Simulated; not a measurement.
**C₆H₅Cl: energies up the ladder**

Aim: energies up the ladder, for C₆H₅Cl, with the cost of each level.

Method: the levels named in each step.

## Step 1: The starting structure

Bond lengths: Cl1–C2 1.731 Å, C2–C3 1.385 Å, C3–C4 1.384 Å, C4–C5 1.385 Å, C5–C6 1.385 Å, C2–C7 1.385 Å, C6–C7 1.384 Å, C3–H8 1.079 Å, C4–H9 1.080 Å, C5–H10 1.079 Å, C6–H11 1.080 Å, C7–H12 1.079 Å. Angles (14 of 18 angles, heavy atoms first): Cl1–C2–C3 119.5°, Cl1–C2–C7 119.5°, C3–C2–C7 121.0°, C2–C3–C4 119.2°, C3–C4–C5 120.4°, C4–C5–C6 119.9°, C5–C6–C7 120.4°, C2–C7–C6 119.2°, C2–C3–H8 120.0°, C4–C3–H8 120.8°, C3–C4–H9 119.5°, C5–C4–H9 120.2°, C4–C5–H10 120.1°, C6–C5–H10 120.0°.

As a file:

```xyz
12

Cl    2.1447    0.1514    0.0015
C     0.4180    0.0294    0.0025
C    -0.3471    1.1843    0.0166
C    -1.7272    1.0796    0.0140
C    -2.3345   -0.1647   -0.0048
C    -1.5585   -1.3115   -0.0179
C    -0.1773   -1.2213   -0.0172
H     0.1340    2.1498    0.0312
H    -2.3279    1.9765    0.0254
H    -3.4112   -0.2409   -0.0081
H    -2.0273   -2.2838   -0.0306
H     0.4346   -2.1096   -0.0305
```

## Step 2: A rough first relaxation, PBE-D4/def2-SVP

input.yaml reads:

```yaml
crystal:
  periodic: [false, false, false]
  atoms:
    - { symbol: Cl, position_ang: [2.14468, 0.15142, 0.00149] }
    - { symbol: C, position_ang: [0.41803, 0.02936, 0.00252] }
    - { symbol: C, position_ang: [-0.3471, 1.18428, 0.01656] }
    - { symbol: C, position_ang: [-1.72722, 1.07961, 0.01398] }
    - { symbol: C, position_ang: [-2.33452, -0.1647, -0.00482] }
    - { symbol: C, position_ang: [-1.55847, -1.31145, -0.01794] }
    - { symbol: C, position_ang: [-0.17732, -1.22128, -0.01719] }
    - { symbol: H, position_ang: [0.13397, 2.14976, 0.03119] }
    - { symbol: H, position_ang: [-2.32794, 1.9765, 0.02536] }
    - { symbol: H, position_ang: [-3.41122, -0.24091, -0.00812] }
    - { symbol: H, position_ang: [-2.02727, -2.2838, -0.03061] }
    - { symbol: H, position_ang: [0.43458, -2.10964, -0.03051] }
basis:
  gaussian: { orbitals: def2-SVP }
hamiltonian:
  xc: pbe
  dispersion: d4
relax:
  f_tol: 0.03
  max_steps: 200
```

Command:

```bash
$ dft run input.yaml --threads 4 --pin off --max-ram 10240MiB --backend cpu --events-out ev --progress --plain --runs-dir out
```

The runs that follow: Relaxation, PBE0-D4/def2-TZVPP; Frequencies, PBE0-D4/def2-TZVPP; Single point, PBE-D4/def2-TZVPP; Single point, r2SCAN-D4/def2-TZVPP; Single point, B3LYP-D4/def2-TZVPP; Single point, wB97M-V/def2-TZVPP; Single point, B2PLYP/def2-TZVPP; Single point, LDA/def2-TZVPP; Single point, PBE0-D4/def2-SVP; Single point, PBE-D4/def2-SVP.

Before running it: what results should come out? Wanted: Cl1–C2 at PBE0-D4/def2-TZVPP; C2–C3 at PBE0-D4/def2-TZVPP; C2–C7 at PBE0-D4/def2-TZVPP; frequencies at PBE0-D4/def2-TZVPP; energy at PBE-D4/def2-SVP.

As calculated:

```
                         quantity             value
     Cl1–C2 at PBE0-D4/def2-TZVPP           1.729 Å
      C2–C3 at PBE0-D4/def2-TZVPP           1.386 Å
      C2–C7 at PBE0-D4/def2-TZVPP           1.386 Å
frequencies at PBE0-D4/def2-TZVPP  189 to 3226 cm⁻¹
        energy at PBE-D4/def2-SVP     -18804.667 eV
```

In words: Measured dipole moment of C6H5Cl: 1.78 D (NIST CCCBDB Release 22 (SRD 101), experimental dipoles). This calculation gives 1.66 D (-6.7 %). That is PBE0-D4/def2-TZVPP. No mode is imaginary, so the geometry is a minimum. These totals serve in differences with atoms or fragments at the same level; alone they don't rank the methods.

**Sources of the measured values.**

NIST CCCBDB Release 22 (SRD 101), experimental dipoles reports, for the gas of C6H5Cl: dipole moment 1.78 D.

Time and hardware: 11 timed runs behind this (inputs of 12 atoms) took 4.3 s to 16 min of wall time each (median 17 s), on 4 threads of Intel Xeon at 2.5 GHz (Skylake/Cascade Lake). Among them: PBE-D4/def2-SVP single point, 4.3 s; LDA/def2-TZVPP single point, 7.3 s; B3LYP-D4/def2-TZVPP single point, 13 s; r2SCAN-D4/def2-TZVPP single point, 17 s; B2PLYP/def2-TZVPP single point, 36 s; PBE0-D4/def2-TZVPP vibrational analysis, 16 min. This isn't a like-for-like benchmark. The hosts were shared, and the program was a development build.
